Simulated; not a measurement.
# AlH6OPSi: single points with varied inputs

How do the results and run time of AlH6OPSi respond when the settings are drawn wide?

Method: the settings change from run to run; program: unnamed code, Gaussian basis.

**1. The geometry**

The geometry comes from an earlier relaxation with PBE0-D4 in a triple-zeta def2 set; it is a stationary point, not always the lowest conformer.

10 atoms, charge 0, spin multiplicity 1.

Atoms are counted from 1 here; the program's logs count them from 0.

Bond lengths: O1–Al2 1.698 Å, O1–H5 0.956 Å, Al2–Si3 2.436 Å, Al2–H6 1.590 Å, Si3–P4 2.276 Å, Si3–H7 1.490 Å, Si3–H8 1.492 Å, P4–H9 1.422 Å, P4–H10 1.422 Å. Angles: Al2–O1–H5 123.4°, O1–Al2–Si3 115.7°, O1–Al2–H6 119.3°, Si3–Al2–H6 124.8°, Al2–Si3–P4 110.2°, Al2–Si3–H7 114.2°, Al2–Si3–H8 113.0°, P4–Si3–H7 106.0°, P4–Si3–H8 105.3°, H7–Si3–H8 107.5°, Si3–P4–H9 94.8°, Si3–P4–H10 94.8°, H9–P4–H10 93.2°.

As a file:

```xyz
10
AlH6OPSi
O    -2.0737    0.9247   -1.1062
Al   -0.6712    1.2698   -0.2125
Si    1.1703   -0.3002   -0.4908
P     1.0494   -1.9417    1.0815
H    -2.8847    1.4252   -1.0279
H    -0.6827    2.4818    0.8170
H     1.1879   -0.9953   -1.8084
H     2.5087    0.3302   -0.2992
H    -0.3356   -2.1946    0.8841
H     0.8148   -1.0511    2.1654
```

**2. B3LYP5/ANO-RCC-VTZP**

Options: a point charge of 1.00 e beside it.

in.yaml reads:

```yaml
crystal:
  periodic: [false, false, false]
  atoms:
    - {symbol: O, position_ang: [-2.073745, 0.924719, -1.106212]}
    - {symbol: Al, position_ang: [-0.671245, 1.269803, -0.212529]}
    - {symbol: Si, position_ang: [1.170344, -0.300242, -0.490783]}
    - {symbol: P, position_ang: [1.049424, -1.941711, 1.081500]}
    - {symbol: H, position_ang: [-2.884713, 1.425228, -1.027859]}
    - {symbol: H, position_ang: [-0.682742, 2.481789, 0.817047]}
    - {symbol: H, position_ang: [1.187945, -0.995252, -1.808375]}
    - {symbol: H, position_ang: [2.508715, 0.330186, -0.299232]}
    - {symbol: H, position_ang: [-0.335618, -2.194570, 0.884075]}
    - {symbol: H, position_ang: [0.814834, -1.051149, 2.165369]}
basis:
  gaussian: {orbitals: ANO-RCC-VTZP, point_charges: [{charge: 1.00, position_ang: [7.269, -0.352, 0.922]}]}
hamiltonian: {xc: {name: B3LYP5}}
```

The run is started by

```
dft run in.yaml --threads 2 --pin off --events-out ev --progress --plain --max-ram 4352MiB
```

The program printed:

```text
Functional definition: B3LYP5
  name "B3LYP5"
  cite "Stephens, Devlin, Chabalowski & Frisch, J. Phys. Chem. 98, 11623 (1994) doi:10.1021/j100096a001"
  cite "Becke, Phys. Rev. A 38, 3098 (1988) doi:10.1103/PhysRevA.38.3098"
  cite "Lee, Yang & Parr, Phys. Rev. B 37, 785 (1988) doi:10.1103/PhysRevB.37.785"
  cite "Vosko, Wilk & Nusair, Can. J. Phys. 58, 1200 (1980) doi:10.1139/p80-159"
  parameter a0 = 0.2
  parameter ax = 0.72
  parameter ac = 0.81
  exchange = (1 - a0 - ax)*slater_x + ax*b88_x + a0*exact_x
  correlation = (1 - ac)*vwn5_c + ac*lyp_c
1655 factors; their error is unknown
mean field evaluation 1: about -25952.8677 eV, gradient 6.4e1 eV
mean field evaluation 2: about -25918.7912 eV, gradient 1.4e2 eV
mean field evaluation 4: about -25960.0215 eV, gradient 6.0e0 eV
mean field evaluation 8: about -25960.1366 eV, gradient 9.6e-2 eV
mean field evaluation 16: about -25960.2448 eV, gradient 4.6e-5 eV
mean field -25960.24477362 eV, -954.0213989446 hartree, gradient 4.6e-5 eV, S^2 0.000000; 0 other end points of the search recorded, 0 dependent functions left out
reference -25960.24512006 eV, -954.0214116759 hartree; 28, 28 occupied and 188, 188 virtual orbitals, 1655 factors
Total energy: -25960.24512006 eV, -954.0214116759 hartree
Relativity: scalar
```

Wall time 9.5 s (2 threads of Arm Neoverse V1, shared host).

**3. B2PLYP/6-31G**

This run has charge +1, multiplicity 2, a point charge of 1.00 e beside it, high accuracy, the search for lower states set to off.

in.yaml: that of step 2 with these lines changed.

```diff
@@ -14,3 +14,7 @@
 basis:
-  gaussian: {orbitals: ANO-RCC-VTZP, point_charges: [{charge: 1.00, position_ang: [7.269, -0.352, 0.922]}]}
-hamiltonian: {xc: {name: B3LYP5}}
+  gaussian: {orbitals: 6-31G, point_charges: [{charge: 1.00, position_ang: [6.767, -0.169, 0.426]}]}
+total_charge: 1
+magnetization: {spin_polarized: true, initial_magnetization: 1}
+hamiltonian: {xc: {name: B2PLYP}}
+accuracy: high
+scf: {lower_state_search: off}
```

Launched as before.

The program printed (excerpt; [...] marks lines left out):

```text
Functional definition: B2PLYP
  name "B2PLYP"
  cite "Grimme, J. Chem. Phys. 124, 034108 (2006) doi:10.1063/1.2148954"
  cite "Becke, Phys. Rev. A 38, 3098 (1988) doi:10.1103/PhysRevA.38.3098"
  cite "Lee, Yang & Parr, Phys. Rev. B 37, 785 (1988) doi:10.1103/PhysRevB.37.785"
[...]
1445 factors; integrals over basis functions are off by at most 5.0e-9 eV
[...]
mean field -25877.06175720 eV, -950.9644794748 hartree, gradient 1.9e-8 eV, S^2 0.766281; 0 other end points of the search recorded, 0 dependent functions left out
16 core orbitals not correlated: weight in the atoms' cores, before any rotation towards them, 1.000 or more for the frozen orbitals, at most 0.000 for the correlated occupied ones
reference -25877.06178818 eV, -950.9644806132 hartree; 12, 11 occupied and 32, 33 virtual orbitals, 1445 factors
second order -9.48730143 eV of doubles, -0.00000000 eV of singles
Total energy: -25879.62335957 eV, -951.0586166253 hartree
Checks for a lower state left out: stability, starts, cluster_reference, orbital_swaps, neighbouring_geometries, increment
```

Run time: 6 s. Hardware: 2 threads of Arm Neoverse V1, shared host.

⟨S²⟩ 0.766.

**4. B97M-V/def2-SVPD**

Set apart from the defaults: charge -1, multiplicity 2.

in.yaml: that of step 3 with these lines changed.

```diff
@@ -14,7 +14,5 @@
 basis:
-  gaussian: {orbitals: 6-31G, point_charges: [{charge: 1.00, position_ang: [6.767, -0.169, 0.426]}]}
-total_charge: 1
+  gaussian: {orbitals: def2-SVPD}
+total_charge: -1
 magnetization: {spin_polarized: true, initial_magnetization: 1}
-hamiltonian: {xc: {name: B2PLYP}}
-accuracy: high
-scf: {lower_state_search: off}
+hamiltonian: {xc: {name: B97M-V}}
```

Launched as before.

The program printed (excerpt; [...] marks lines left out):

```text
Functional definition: B97M-V
  name "B97M-V"
  cite "Mardirossian & Head-Gordon, J. Chem. Phys. 142, 074111 (2015) doi:10.1063/1.4907719"
  cite "Becke, J. Chem. Phys. 107, 8554 (1997) doi:10.1063/1.475007"
  cite "Vydrov & Van Voorhis, J. Chem. Phys. 133, 244103 (2010) doi:10.1063/1.3521275"
  # Of w^i u^j: cxij and so on, Table III.
[...]
  gx(w, u) = cx00 + cx01*u + cx02*u^2 + (cx10 + cx11*u)*w
  gss(w, u) = css00 + css02*u^2 + css10*w + (css32*w^3 + css42*w^4)*u^2
  gos(w, u) = cos00 + cos01*u + cos03*u^3 + cos10*w + cos32*w^3*u^2
[...]
      + integral(e_c_pw_mod_opposite_spin*gos(b97_w_opposite, b97_u_opposite)) + vv10(b, c)
1259 factors; their error is unknown
[...]
mean field -25894.15537093 eV, -951.5926581929 hartree, gradient 2.6e-5 eV, S^2 0.753552; 5 other end points of the search recorded, 0 dependent functions left out
reference -25894.15546702 eV, -951.5926617242 hartree; 29, 28 occupied and 114, 115 virtual orbitals, 1259 factors
Total energy: -25894.15546702 eV, -951.5926617242 hartree
```

It took 31 s on 2 threads of Arm Neoverse V1, shared host.

⟨S²⟩ 0.754.

**5. B2GP-PLYP/ANO-RCC-VTZP**

This run has the search for lower states set to full.

in.yaml: that of step 4 with these lines changed.

```diff
@@ -14,5 +14,5 @@
 basis:
-  gaussian: {orbitals: def2-SVPD}
-total_charge: -1
-magnetization: {spin_polarized: true, initial_magnetization: 1}
-hamiltonian: {xc: {name: B97M-V}}
+  gaussian: {orbitals: ANO-RCC-VTZP}
+hamiltonian: {xc: {name: B2GP-PLYP}}
+scf: {lower_state_search: full}
+output: {forces: true}
```

The command is unchanged.

The program printed (excerpt; [...] marks lines left out):

```text
Functional definition: B2GP-PLYP
  name "B2GP-PLYP"
  cite "Karton, Tarnopolsky, Lamère, Schatz & Martin, J. Phys. Chem. A 112, 12868 (2008) doi:10.1021/jp801805p"
  cite "Becke, Phys. Rev. A 38, 3098 (1988) doi:10.1103/PhysRevA.38.3098"
  cite "Lee, Yang & Parr, Phys. Rev. B 37, 785 (1988) doi:10.1103/PhysRevB.37.785"
[...]
1292 factors; integrals over basis functions are off by at most 1.0e-3 eV
[...]
mean field -25941.91539330 eV, -953.3478066421 hartree, gradient 7.0e-6 eV, S^2 0.000000; 0 other end points of the search recorded, 0 dependent functions left out
16 core orbitals not correlated: weight in the atoms' cores, before any rotation towards them, 1.000 or more for the frozen orbitals, at most 0.000 for the correlated occupied ones
reference -25941.91555604 eV, -953.3478126224 hartree; 12, 12 occupied and 188, 188 virtual orbitals, 1292 factors
[...]
Relativity: scalar
Atom 0 at    -2.073745     0.924719    -1.106212 Å, force    -0.230256     0.031999    -0.077308 eV/Å
Atom 1 at    -0.671245     1.269803    -0.212529 Å, force     0.162683     0.179305     0.209274 eV/Å
Atom 2 at     1.170344    -0.300242    -0.490783 Å, force     0.155265     0.045608    -0.176983 eV/Å
Atom 3 at     1.049424    -1.941711     1.081500 Å, force    -0.195609     0.018769     0.155879 eV/Å
Atom 4 at    -2.884713     1.425228    -1.027859 Å, force     0.047270    -0.062535    -0.032244 eV/Å
Atom 5 at    -0.682742     2.481789     0.817047 Å, force     0.012054    -0.131606    -0.112423 eV/Å
Atom 6 at     1.187945    -0.995252    -1.808375 Å, force    -0.001778     0.081274     0.147470 eV/Å
Atom 7 at     2.508715     0.330186    -0.299232 Å, force    -0.147134    -0.069456    -0.023648 eV/Å
Atom 8 at    -0.335618    -2.194570     0.884075 Å, force     0.158220     0.012196     0.019770 eV/Å
Atom 9 at     0.814834    -1.051149     2.165369 Å, force     0.039284    -0.105554    -0.109787 eV/Å
Dipole moment:    -0.211403     0.309403     0.049908 e Å
```

Wall time 46 s (2 threads of Arm Neoverse V1, shared host); peak memory 0.79 GiB.

Largest force 0.320 eV/Å, dipole 1.82 D.

**6. BLYP/STO-3G**

Options: atoms shaken by 0.08 Å, D4 dispersion, high accuracy.

in.yaml reads:

```yaml
crystal:
  periodic: [false, false, false]
  atoms:
    - {symbol: O, position_ang: [-2.078021, 0.919590, -1.159532]}
    - {symbol: Al, position_ang: [-0.665200, 1.236667, -0.249573]}
    - {symbol: Si, position_ang: [1.098576, -0.413687, -0.375483]}
    - {symbol: P, position_ang: [1.096912, -2.015529, 1.122987]}
    - {symbol: H, position_ang: [-2.881236, 1.175794, -1.070167]}
    - {symbol: H, position_ang: [-0.616118, 2.503854, 0.859874]}
    - {symbol: H, position_ang: [1.052734, -1.115466, -1.828842]}
    - {symbol: H, position_ang: [2.464601, 0.386940, -0.378803]}
    - {symbol: H, position_ang: [-0.378324, -2.216019, 0.815462]}
    - {symbol: H, position_ang: [0.643142, -1.169326, 2.341682]}
basis:
  gaussian: {orbitals: STO-3G}
hamiltonian: {xc: {name: BLYP}, dispersion: d4}
accuracy: high
```

Launched as before.

The program printed:

```text
Functional definition: BLYP
  name "BLYP"
  cite "Becke, Phys. Rev. A 38, 3098 (1988) doi:10.1103/PhysRevA.38.3098"
  cite "Lee, Yang & Parr, Phys. Rev. B 37, 785 (1988) doi:10.1103/PhysRevB.37.785"
  parameter beta = 0.0042
  parameter a = 0.04918
  parameter b = 0.132
  parameter c = 0.2533
  parameter d = 0.349
  exchange = b88_x(beta = beta)
  correlation = lyp_c(a = a, b = b, c = c, d = d)
749 factors; integrals over basis functions are off by at most 2.6e-8 eV
mean field evaluation 1: about -25594.0791 eV, gradient 3.4e1 eV
mean field evaluation 2: about -25564.2256 eV, gradient 1.1e2 eV
mean field evaluation 4: about -25598.3013 eV, gradient 4.4e0 eV
mean field evaluation 8: about -25598.2607 eV, gradient 8.8e-2 eV
mean field evaluation 16: about -25598.2607 eV, gradient 8.8e-6 eV
mean field -25598.26068875 eV, -940.7187291875 hartree, gradient 8.6e-8 eV, S^2 0.000000; 0 other end points of the search recorded, 0 dependent functions left out
reference -25598.26074192 eV, -940.7187311412 hartree; 28, 28 occupied and 10, 10 virtual orbitals, 749 factors
Total energy: -25598.73402366 eV, -940.7361239244 hartree
```

Wall time 1.8 s (2 threads of Arm Neoverse V1, shared host).

[end of part 1 of 2]
